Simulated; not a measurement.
**CH5ClGeO: a spread of methods and bases**

How do the results and run time of CH5ClGeO respond when the settings are drawn wide?

Program: an electronic-structure code, Gaussian basis. Level of theory: the settings change from run to run. These are calculated values, not measurements.

**1. The relaxed structure**

An earlier PBE0-D4 in a triple-zeta def2 set relaxation fixed the geometry.

SMILES `C[O][GeH2][Cl]`, 9 atoms, charge 0, spin multiplicity 1.

Atoms are counted from 1 here; the program's logs count them from 0.

Bond lengths: C1–O2 1.410 Å, C1–H5 1.092 Å, C1–H6 1.098 Å, C1–H7 1.098 Å, O2–Ge3 1.768 Å, Ge3–Cl4 2.134 Å, Ge3–H8 1.537 Å, Ge3–H9 1.537 Å. Angles: O2–C1–H5 107.7°, O2–C1–H6 112.2°, O2–C1–H7 112.2°, H5–C1–H6 108.1°, H5–C1–H7 108.1°, H6–C1–H7 108.4°, C1–O2–Ge3 117.7°, O2–Ge3–Cl4 104.6°, O2–Ge3–H8 110.2°, O2–Ge3–H9 110.3°, Cl4–Ge3–H8 108.9°, Cl4–Ge3–H9 108.8°, H8–Ge3–H9 113.8°.

**2. wB97/6-31G***

Set apart from the defaults: a point charge of 0.50 e beside it.

in.yaml

```yaml
crystal:
  periodic: [false, false, false]
  atoms:
    - {symbol: C, position_ang: [-0.741300, 0.631849, 1.031230]}
    - {symbol: O, position_ang: [-0.458000, -0.587413, 0.382009]}
    - {symbol: Ge, position_ang: [0.703019, -0.557931, -0.951242]}
    - {symbol: Cl, position_ang: [0.842713, -2.591071, -1.585911]}
    - {symbol: H, position_ang: [-1.466302, 0.426463, 1.821159]}
    - {symbol: H, position_ang: [0.151246, 1.072584, 1.494528]}
    - {symbol: H, position_ang: [-1.180746, 1.372618, 0.350303]}
    - {symbol: H, position_ang: [2.080047, -0.099812, -0.445574]}
    - {symbol: H, position_ang: [0.157724, 0.286413, -2.113601]}
basis:
  gaussian: {orbitals: "6-31G*", point_charges: [{charge: 0.50, position_ang: [5.053, -0.186, 0.302]}]}
hamiltonian: {xc: {name: wB97}}
output: {forces: true}
```

Command:

```sh
$ dft run in.yaml --threads 4 --pin off --events-out ev --progress --plain --max-ram 10444MiB
```

Standard output:

```text
Functional definition: wB97
  name "wB97"
  cite "Chai & Head-Gordon, J. Chem. Phys. 128, 084106 (2008) doi:10.1063/1.2834918"
  cite "Becke, J. Chem. Phys. 107, 8554 (1997) doi:10.1063/1.475007"
  parameter omega = 0.4/bohr
  parameter cx1 = 1.13116
  parameter cx2 = -2.74915
  parameter cx3 = 12.0900
  parameter cx4 = -5.71642
  parameter css1 = -2.55352
  parameter css2 = 11.8926
  parameter css3 = -26.9452
  parameter css4 = 17.0927
  parameter cos1 = 3.99051
  parameter cos2 = -17.0066
  parameter cos3 = 1.07292
  parameter cos4 = 8.88211
  # The coefficients of nought are those of the uniform gas.
  exchange = spin_sum(e_x_unif_sr(omega)*poly(b97_u_x, 1, cx1, cx2, cx3, cx4)) + exact_x_lr(omega)
  correlation = spin_sum(e_c_pw_same_spin*poly(b97_u_same, 1, css1, css2, css3, css4))
      + integral(e_c_pw_opposite_spin*poly(b97_u_opposite, 1, cos1, cos2, cos3, cos4))
1116 factors; their error is unknown
330 factors; integrals over basis functions are off by at most 1.1e-5 eV
mean field evaluation 1: about -72199.8342 eV, gradient 4.1e1 eV
mean field evaluation 2: about -72199.3343 eV, gradient 4.8e1 eV
mean field evaluation 4: about -72202.9650 eV, gradient 1.2e0 eV
mean field evaluation 8: about -72202.9723 eV, gradient 2.6e-2 eV
mean field evaluation 16: about -72202.9285 eV, gradient 1.4e-5 eV
mean field -72202.92853616 eV, -2653.4086828013 hartree, gradient 1.5e-5 eV, S^2 0.000000; 0 other end points of the search recorded, 0 dependent functions left out
the calculation of the forces begins
reference -72202.92852682 eV, -2653.4086824579 hartree; 34, 34 occupied and 60, 60 virtual orbitals, 1116 factors
Total energy: -72202.92852682 eV, -2653.4086824579 hartree
Atom 0 at    -0.741300     0.631849     1.031230 Å, force    -0.074480     0.215090     0.064220 eV/Å
Atom 1 at    -0.458000    -0.587413     0.382009 Å, force     0.154603    -0.333301    -0.079361 eV/Å
Atom 2 at     0.703019    -0.557931    -0.951242 Å, force    -0.488108    -0.038853    -0.144166 eV/Å
Atom 3 at     0.842713    -2.591071    -1.585911 Å, force     0.109939     0.084137     0.034112 eV/Å
Atom 4 at    -1.466302     0.426463     1.821159 Å, force    -0.071925    -0.028303     0.080698 eV/Å
Atom 5 at     0.151246     1.072584     1.494528 Å, force     0.136640     0.051521     0.072421 eV/Å
Atom 6 at    -1.180746     1.372618     0.350303 Å, force    -0.053163     0.071289    -0.094265 eV/Å
Atom 7 at     2.080047    -0.099812    -0.445574 Å, force     0.156692     0.024966     0.027827 eV/Å
Atom 8 at     0.157724     0.286413    -2.113601 Å, force     0.126000    -0.019122     0.036919 eV/Å
Dipole moment:    -0.058530     0.647750     0.046644 e Å
```

It took 2.1 s on 4 threads of AMD EPYC 7B13, shared host.

Largest force 0.510 eV/Å, dipole 3.13 D.

**3. PBE-QIDH/def2-TZVPD**

Set apart from the defaults: atoms shaken by 0.08 Å.

in.yaml

```yaml
crystal:
  periodic: [false, false, false]
  atoms:
    - {symbol: C, position_ang: [-0.702368, 0.428398, 1.026691]}
    - {symbol: O, position_ang: [-0.474686, -0.444413, 0.291624]}
    - {symbol: Ge, position_ang: [0.832564, -0.513821, -1.002911]}
    - {symbol: Cl, position_ang: [0.818357, -2.599316, -1.619766]}
    - {symbol: H, position_ang: [-1.469163, 0.501733, 1.895928]}
    - {symbol: H, position_ang: [0.118489, 1.061526, 1.488348]}
    - {symbol: H, position_ang: [-1.135795, 1.428958, 0.318773]}
    - {symbol: H, position_ang: [1.990157, -0.136110, -0.430297]}
    - {symbol: H, position_ang: [0.242981, 0.231939, -2.158259]}
basis:
  gaussian: {orbitals: def2-TZVPD}
hamiltonian: {xc: {name: PBE-QIDH}}
output: {forces: true}
```

The command is unchanged.

Standard output:

```text
Functional definition: PBE-QIDH
  name "PBE-QIDH"
  cite "Brémond, Sancho-García, Pérez-Jiménez & Adamo, J. Chem. Phys. 141, 031101 (2014) doi:10.1063/1.4890314"
  cite "Perdew, Burke & Ernzerhof, Phys. Rev. Lett. 77, 3865 (1996) doi:10.1103/PhysRevLett.77.3865"
  parameter a = 3^(-1/3)
  parameter c = 1/3
  exchange = (1 - a)*pbe_x + a*exact_x
  correlation = (1 - c)*pbe_c + c*(mp2_os + mp2_ss)
1483 factors; integrals over basis functions are off by at most 7.8e-4 eV
mean field evaluation 1: about -72167.7450 eV, gradient 4.4e1 eV
mean field evaluation 2: about -72167.8302 eV, gradient 4.4e1 eV
mean field evaluation 4: about -72171.5004 eV, gradient 3.3e0 eV
mean field evaluation 8: about -72171.5329 eV, gradient 1.1e-1 eV
mean field evaluation 16: about -72171.5329 eV, gradient 3.3e-5 eV
mean field -72171.53291595 eV, -2652.2549150392 hartree, gradient 3.0e-6 eV, S^2 0.000000; 0 other end points of the search recorded, 0 dependent functions left out
16 core orbitals not correlated: weight in the atoms' cores, before any rotation towards them, 1.000 or more for the frozen orbitals, at most 0.000 for the correlated occupied ones
reference -72171.53293560 eV, -2652.2549157614 hartree; 18, 18 occupied and 188, 188 virtual orbitals, 1483 factors
second order -25.94319084 eV of doubles, -0.00000000 eV of singles
the calculation of the forces begins
Total energy: -72180.18066588 eV, -2652.5727139875 hartree
Atom 0 at    -0.702368     0.428398     1.026691 Å, force    -3.769738    16.604816     7.308698 eV/Å
Atom 1 at    -0.474686    -0.444413     0.291624 Å, force     3.649096   -12.593046    -8.610546 eV/Å
Atom 2 at     0.832564    -0.513821    -1.002911 Å, force    -5.467994    -2.355829    -0.927933 eV/Å
Atom 3 at     0.818357    -2.599316    -1.619766 Å, force     0.143696     0.929821     0.386147 eV/Å
Atom 4 at    -1.469163     0.501733     1.895928 Å, force     0.760716    -1.602712    -1.499569 eV/Å
Atom 5 at     0.118489     1.061526     1.488348 Å, force     0.214032    -1.071843    -0.076770 eV/Å
Atom 6 at    -1.135795     1.428958     0.318773 Å, force     0.317098    -1.538012     1.769700 eV/Å
Atom 7 at     1.990157    -0.136110    -0.430297 Å, force     4.161574     1.264104     1.975827 eV/Å
Atom 8 at     0.242981     0.231939    -2.158259 Å, force    -0.008481     0.362700    -0.325554 eV/Å
Dipole moment:     0.423052     0.278251    -0.145778 e Å
```

Run time: 12 s. Hardware: 4 threads of AMD EPYC 7B13, shared host; peak memory 0.78 GiB.

Largest force 18.530 eV/Å, dipole 2.53 D.

**4. PBE/pcseg-2**

Options: multiplicity 3, atoms shaken by 0.03 Å, D3(BJ) with three-body dispersion, relativity set to none.

in.yaml

```yaml
crystal:
  periodic: [false, false, false]
  atoms:
    - {symbol: C, position_ang: [-0.806359, 0.695020, 1.097251]}
    - {symbol: O, position_ang: [-0.417522, -0.582522, 0.424036]}
    - {symbol: Ge, position_ang: [0.705307, -0.555108, -0.969974]}
    - {symbol: Cl, position_ang: [0.850170, -2.615357, -1.585768]}
    - {symbol: H, position_ang: [-1.518798, 0.444331, 1.799397]}
    - {symbol: H, position_ang: [0.120133, 1.030691, 1.446073]}
    - {symbol: H, position_ang: [-1.176148, 1.348712, 0.342669]}
    - {symbol: H, position_ang: [2.061916, -0.043140, -0.459958]}
    - {symbol: H, position_ang: [0.164138, 0.279743, -2.096779]}
basis:
  gaussian: {orbitals: pcseg-2}
magnetization: {spin_polarized: true, initial_magnetization: 2}
hamiltonian: {xc: {name: PBE}, dispersion: d3bjatm, pseudopotentials: {relativity: none}}
output: {forces: true}
```

Launched as before.

Standard output:

```text
Functional definition: PBE
  name "PBE"
  cite "Perdew, Burke & Ernzerhof, Phys. Rev. Lett. 77, 3865 (1996) doi:10.1103/PhysRevLett.77.3865"
  parent pbe
  parameter kappa = 0.804
  parameter beta = 0.06672455060314922
  exchange = pbe_x(kappa = kappa, mu = beta*pi^2/3)
  correlation = pbe_c(beta = beta)
1216 factors; their error is unknown
mean field evaluation 1: about -72163.3584 eV, gradient 6.7e1 eV
mean field evaluation 2: about -71768.0274 eV, gradient 2.2e2 eV
mean field evaluation 4: about -72182.7601 eV, gradient 3.0e1 eV
mean field evaluation 8: about -72187.3703 eV, gradient 6.5e0 eV
mean field evaluation 16: about -72187.5983 eV, gradient 1.1e-1 eV
mean field evaluation 32: about -72187.5984 eV, gradient 2.3e-4 eV
mean field evaluation 64: about -72187.5822 eV, gradient 1.4e0 eV
mean field evaluation 96: about -72186.8666 eV, gradient 2.4e0 eV
mean field -72187.59837811 eV, -2652.8453098838 hartree, gradient 3.2e-6 eV, S^2 2.002777; 8 other end points of the search recorded, 0 dependent functions left out
the calculation of the forces begins
reference -72187.59843450 eV, -2652.8453119562 hartree; 35, 33 occupied and 172, 174 virtual orbitals, 1216 factors
Total energy: -72187.76823977 eV, -2652.8515521850 hartree
Atom 0 at    -0.806359     0.695020     1.097251 Å, force     0.630634    -1.778451    -2.039746 eV/Å
Atom 1 at    -0.417522    -0.582522     0.424036 Å, force    -1.249811     1.268602     1.426840 eV/Å
Atom 2 at     0.705307    -0.555108    -0.969974 Å, force     0.435264     0.199215     0.158219 eV/Å
Atom 3 at     0.850170    -2.615357    -1.585768 Å, force     0.464865    -3.966988    -1.456039 eV/Å
Atom 4 at    -1.518798     0.444331     1.799397 Å, force    -1.571718    -0.288692     1.940226 eV/Å
Atom 5 at     0.120133     1.030691     1.446073 Å, force     1.406232     1.069099     1.121719 eV/Å
Atom 6 at    -1.176148     1.348712     0.342669 Å, force    -0.445417     0.870822    -0.715892 eV/Å
Atom 7 at     2.061916    -0.043140    -0.459958 Å, force     0.806160     1.077663     0.422521 eV/Å
Atom 8 at     0.164138     0.279743    -2.096779 Å, force    -0.476208     1.548731    -0.857847 eV/Å
Dipole moment:    -0.211931     0.508477     0.325233 e Å
```

It took 12 s on 4 threads of AMD EPYC 7B13, shared host; peak memory 0.64 GiB.

Largest force 4.251 eV/Å, dipole 3.07 D, ⟨S²⟩ 2.003.

**5. LC-wPBE/def2-SVPD**

in.yaml

```yaml
crystal:
  periodic: [false, false, false]
  atoms:
    - {symbol: C, position_ang: [-0.741300, 0.631849, 1.031230]}
    - {symbol: O, position_ang: [-0.458000, -0.587413, 0.382009]}
    - {symbol: Ge, position_ang: [0.703019, -0.557931, -0.951242]}
    - {symbol: Cl, position_ang: [0.842713, -2.591071, -1.585911]}
    - {symbol: H, position_ang: [-1.466302, 0.426463, 1.821159]}
    - {symbol: H, position_ang: [0.151246, 1.072584, 1.494528]}
    - {symbol: H, position_ang: [-1.180746, 1.372618, 0.350303]}
    - {symbol: H, position_ang: [2.080047, -0.099812, -0.445574]}
    - {symbol: H, position_ang: [0.157724, 0.286413, -2.113601]}
basis:
  gaussian: {orbitals: def2-SVPD}
hamiltonian: {xc: {name: LC-wPBE}}
```

Launched as before.

Standard output:

```text
Functional definition: LC-wPBE
  name "LC-wPBE"
  cite "Vydrov & Scuseria, J. Chem. Phys. 125, 234109 (2006) doi:10.1063/1.2409292"
  cite "Heyd & Scuseria, J. Chem. Phys. 120, 7274 (2004) doi:10.1063/1.1668634"
  cite "Ernzerhof & Perdew, J. Chem. Phys. 109, 3313 (1998) doi:10.1063/1.476928"
  cite "Perdew, Burke & Ernzerhof, Phys. Rev. Lett. 77, 3865 (1996) doi:10.1103/PhysRevLett.77.3865"
  parent pbe
  parameter omega = 0.4/bohr
  exchange = pbe_x_sr(omega) + exact_x_lr(omega)
  correlation = pbe_c
1359 factors; their error is unknown
575 factors; integrals over basis functions are off by at most 3.9e-5 eV
mean field evaluation 1: about -72178.1834 eV, gradient 4.7e1 eV
mean field evaluation 2: about -72177.1961 eV, gradient 5.6e1 eV
mean field evaluation 4: about -72182.1372 eV, gradient 2.1e0 eV
mean field evaluation 8: about -72182.1499 eV, gradient 1.3e-1 eV
mean field evaluation 16: about -72182.0975 eV, gradient 1.1e-4 eV
mean field -72182.09752126 eV, -2652.6431571234 hartree, gradient 3.8e-5 eV, S^2 0.000000; 0 other end points of the search recorded, 0 dependent functions left out
reference -72182.09752127 eV, -2652.6431571237 hartree; 34, 34 occupied and 114, 114 virtual orbitals, 1359 factors
Total energy: -72182.09752127 eV, -2652.6431571237 hartree
```

It took 1.5 s on 4 threads of AMD EPYC 7B13, shared host.

**6. B3LYP/6-31G**

Set apart from the defaults: multiplicity 3, the search for lower states set to full.

Edit in.yaml of step 5 so:

```diff
@@ -13,3 +13,6 @@
 basis:
-  gaussian: {orbitals: def2-SVPD}
-hamiltonian: {xc: {name: LC-wPBE}}
+  gaussian: {orbitals: 6-31G}
+magnetization: {spin_polarized: true, initial_magnetization: 2}
+hamiltonian: {xc: {name: B3LYP}}
+scf: {lower_state_search: full}
+output: {forces: true}
```

Launched as before.

Standard output:

```text
Functional definition: B3LYP
  name "B3LYP"
  cite "Stephens, Devlin, Chabalowski & Frisch, J. Phys. Chem. 98, 11623 (1994) doi:10.1021/j100096a001"
  cite "Becke, Phys. Rev. A 38, 3098 (1988) doi:10.1103/PhysRevA.38.3098"
  cite "Lee, Yang & Parr, Phys. Rev. B 37, 785 (1988) doi:10.1103/PhysRevB.37.785"
  cite "Vosko, Wilk & Nusair, Can. J. Phys. 58, 1200 (1980) doi:10.1139/p80-159"
  parameter a0 = 0.2
  parameter ax = 0.72
  parameter ac = 0.81
  exchange = (1 - a0 - ax)*slater_x + ax*b88_x + a0*exact_x
  correlation = (1 - ac)*vwn_rpa_c + ac*lyp_c
758 factors; integrals over basis functions are off by at most 3.7e-4 eV
mean field evaluation 1: about -72183.0828 eV, gradient 4.0e1 eV
mean field evaluation 2: about -72183.1559 eV, gradient 4.0e1 eV
mean field evaluation 4: about -72188.7831 eV, gradient 2.1e1 eV
mean field evaluation 8: about -72191.2087 eV, gradient 8.8e-1 eV
mean field evaluation 16: about -72191.2687 eV, gradient 3.2e-1 eV
mean field evaluation 32: about -72190.7568 eV, gradient 4.4e0 eV
mean field evaluation 64: about -72190.6545 eV, gradient 3.6e0 eV
mean field evaluation 96: about -72185.9156 eV, gradient 2.6e1 eV
mean field evaluation 128: about -72191.2150 eV, gradient 8.5e-1 eV
mean field evaluation 160: about -72190.9990 eV, gradient 1.4e0 eV
mean field evaluation 192: about -72191.2681 eV, gradient 1.9e-1 eV
mean field evaluation 224: about -72191.2706 eV, gradient 9.6e-2 eV
mean field evaluation 256: about -72191.0827 eV, gradient 2.0e0 eV
mean field evaluation 288: about -72191.2712 eV, gradient 1.2e-3 eV
mean field evaluation 320: about -72191.2711 eV, gradient 6.8e-2 eV
mean field evaluation 352: about -72191.2689 eV, gradient 1.1e-1 eV
mean field evaluation 384: about -72191.1843 eV, gradient 1.0e0 eV
mean field evaluation 416: about -72190.8396 eV, gradient 7.3e0 eV
mean field -72191.27201172 eV, -2652.9803134289 hartree, gradient 4.4e-6 eV, S^2 2.005042; 27 other end points of the search recorded, 0 dependent functions left out
the calculation of the forces begins
reference -72191.27226057 eV, -2652.9803225741 hartree; 35, 33 occupied and 35, 37 virtual orbitals, 758 factors
Total energy: -72191.27226057 eV, -2652.9803225741 hartree
Atom 0 at    -0.741300     0.631849     1.031230 Å, force    -1.607163     1.483234     2.276365 eV/Å
Atom 1 at    -0.458000    -0.587413     0.382009 Å, force    -3.951178    -1.318384     4.219043 eV/Å
Atom 2 at     0.703019    -0.557931    -0.951242 Å, force     3.479500     1.776896    -3.608767 eV/Å
Atom 3 at     0.842713    -2.591071    -1.585911 Å, force     0.307074    -2.099640    -0.842185 eV/Å
Atom 4 at    -1.466302     0.426463     1.821159 Å, force     0.033234    -0.020824    -0.048853 eV/Å
Atom 5 at     0.151246     1.072584     1.494528 Å, force     0.239178    -0.028131    -0.311421 eV/Å
Atom 6 at    -1.180746     1.372618     0.350303 Å, force     0.260321    -0.032992    -0.297785 eV/Å
Atom 7 at     2.080047    -0.099812    -0.445574 Å, force     0.837108     0.073326    -0.503472 eV/Å
Atom 8 at     0.157724     0.286413    -2.113601 Å, force     0.401925     0.166513    -0.882925 eV/Å
Dipole moment:    -0.296987     0.957793     0.580479 e Å
```

It took 16 s on 4 threads of AMD EPYC 7B13, shared host.

Largest force 5.929 eV/Å, dipole 5.57 D, ⟨S²⟩ 2.005.

**7. r2SCAN50/def2-SVP**

Options: a point charge of 1.00 e beside it, D3(BJ) dispersion.

Edit in.yaml of step 6 so:

```diff
@@ -13,6 +13,4 @@
 basis:
-  gaussian: {orbitals: 6-31G}
-magnetization: {spin_polarized: true, initial_magnetization: 2}
-hamiltonian: {xc: {name: B3LYP}}
-scf: {lower_state_search: full}
+  gaussian: {orbitals: def2-SVP, point_charges: [{charge: 1.00, position_ang: [4.838, 0.055, -0.604]}]}
+hamiltonian: {xc: {name: r2SCAN50}, dispersion: d3bj}
 output: {forces: true}
```

The command is unchanged.

Standard output:

```text
Warning: the engine holds no damping parameters fitted to this dispersion correction and functional, so the run takes those fitted to r2scan50 beside the three-body term, which d3bj leaves out (hamiltonian.dispersion, under Limitations)
Functional definition: r2SCAN50
  name "r2SCAN50"
  cite "Bursch, Neugebauer, Ehlert & Grimme, J. Chem. Phys. 156, 134105 (2022) doi:10.1063/5.0086040"
  cite "Furness, Kaplan, Ning, Perdew & Sun, J. Phys. Chem. Lett. 11, 8208 (2020) doi:10.1021/acs.jpclett.0c02405"
  cite "Furness, Kaplan, Ning, Perdew & Sun, J. Phys. Chem. Lett. 11, 9248 (2020) doi:10.1021/acs.jpclett.0c03077"
  parent r2scan
  parameter a = 0.5
  parameter k0 = 0.174
  parameter k1 = 0.065
  parameter a1 = 4.9479
  exchange = (1 - a)*r2scan_x(k0 = k0, k1 = k1, a1 = a1) + a*exact_x
  correlation = r2scan_c
1006 factors; integrals over basis functions are off by at most 1.4e-3 eV
mean field evaluation 1: about -72186.9998 eV, gradient 3.5e1 eV
mean field evaluation 2: about -72186.2349 eV, gradient 4.2e1 eV
mean field evaluation 4: about -72189.4785 eV, gradient 1.4e0 eV
mean field evaluation 8: about -72189.6803 eV, gradient 1.4e-1 eV
mean field evaluation 16: about -72189.6804 eV, gradient 7.4e-5 eV
mean field -72189.68036724 eV, -2652.9218215733 hartree, gradient 7.4e-5 eV, S^2 0.000000; 0 other end points of the search recorded, 0 dependent functions left out
the calculation of the forces begins
reference -72189.68037264 eV, -2652.9218217717 hartree; 34, 34 occupied and 69, 69 virtual orbitals, 1006 factors
Total energy: -72189.74426632 eV, -2652.9241698212 hartree
Atom 0 at    -0.741300     0.631849     1.031230 Å, force    -0.102040    -0.296965    -0.072864 eV/Å
Atom 1 at    -0.458000    -0.587413     0.382009 Å, force     0.845458     0.620540    -0.429778 eV/Å
Atom 2 at     0.703019    -0.557931    -0.951242 Å, force    -1.515407    -0.499898     0.106903 eV/Å
Atom 3 at     0.842713    -2.591071    -1.585911 Å, force     0.215697     0.381549     0.119267 eV/Å
Atom 4 at    -1.466302     0.426463     1.821159 Å, force     0.072800     0.036137    -0.068045 eV/Å
Atom 5 at     0.151246     1.072584     1.494528 Å, force    -0.056567    -0.051925    -0.003502 eV/Å
Atom 6 at    -1.180746     1.372618     0.350303 Å, force     0.027657    -0.098683     0.050831 eV/Å
Atom 7 at     2.080047    -0.099812    -0.445574 Å, force     0.338939     0.060576    -0.012303 eV/Å
Atom 8 at     0.157724     0.286413    -2.113601 Å, force     0.325830    -0.091741     0.279945 eV/Å
Dipole moment:    -0.259217     0.559001     0.026254 e Å
```

Wall time 2.1 s (4 threads of AMD EPYC 7B13, shared host).

Largest force 1.599 eV/Å, dipole 2.96 D.

[end of part 1 of 2]
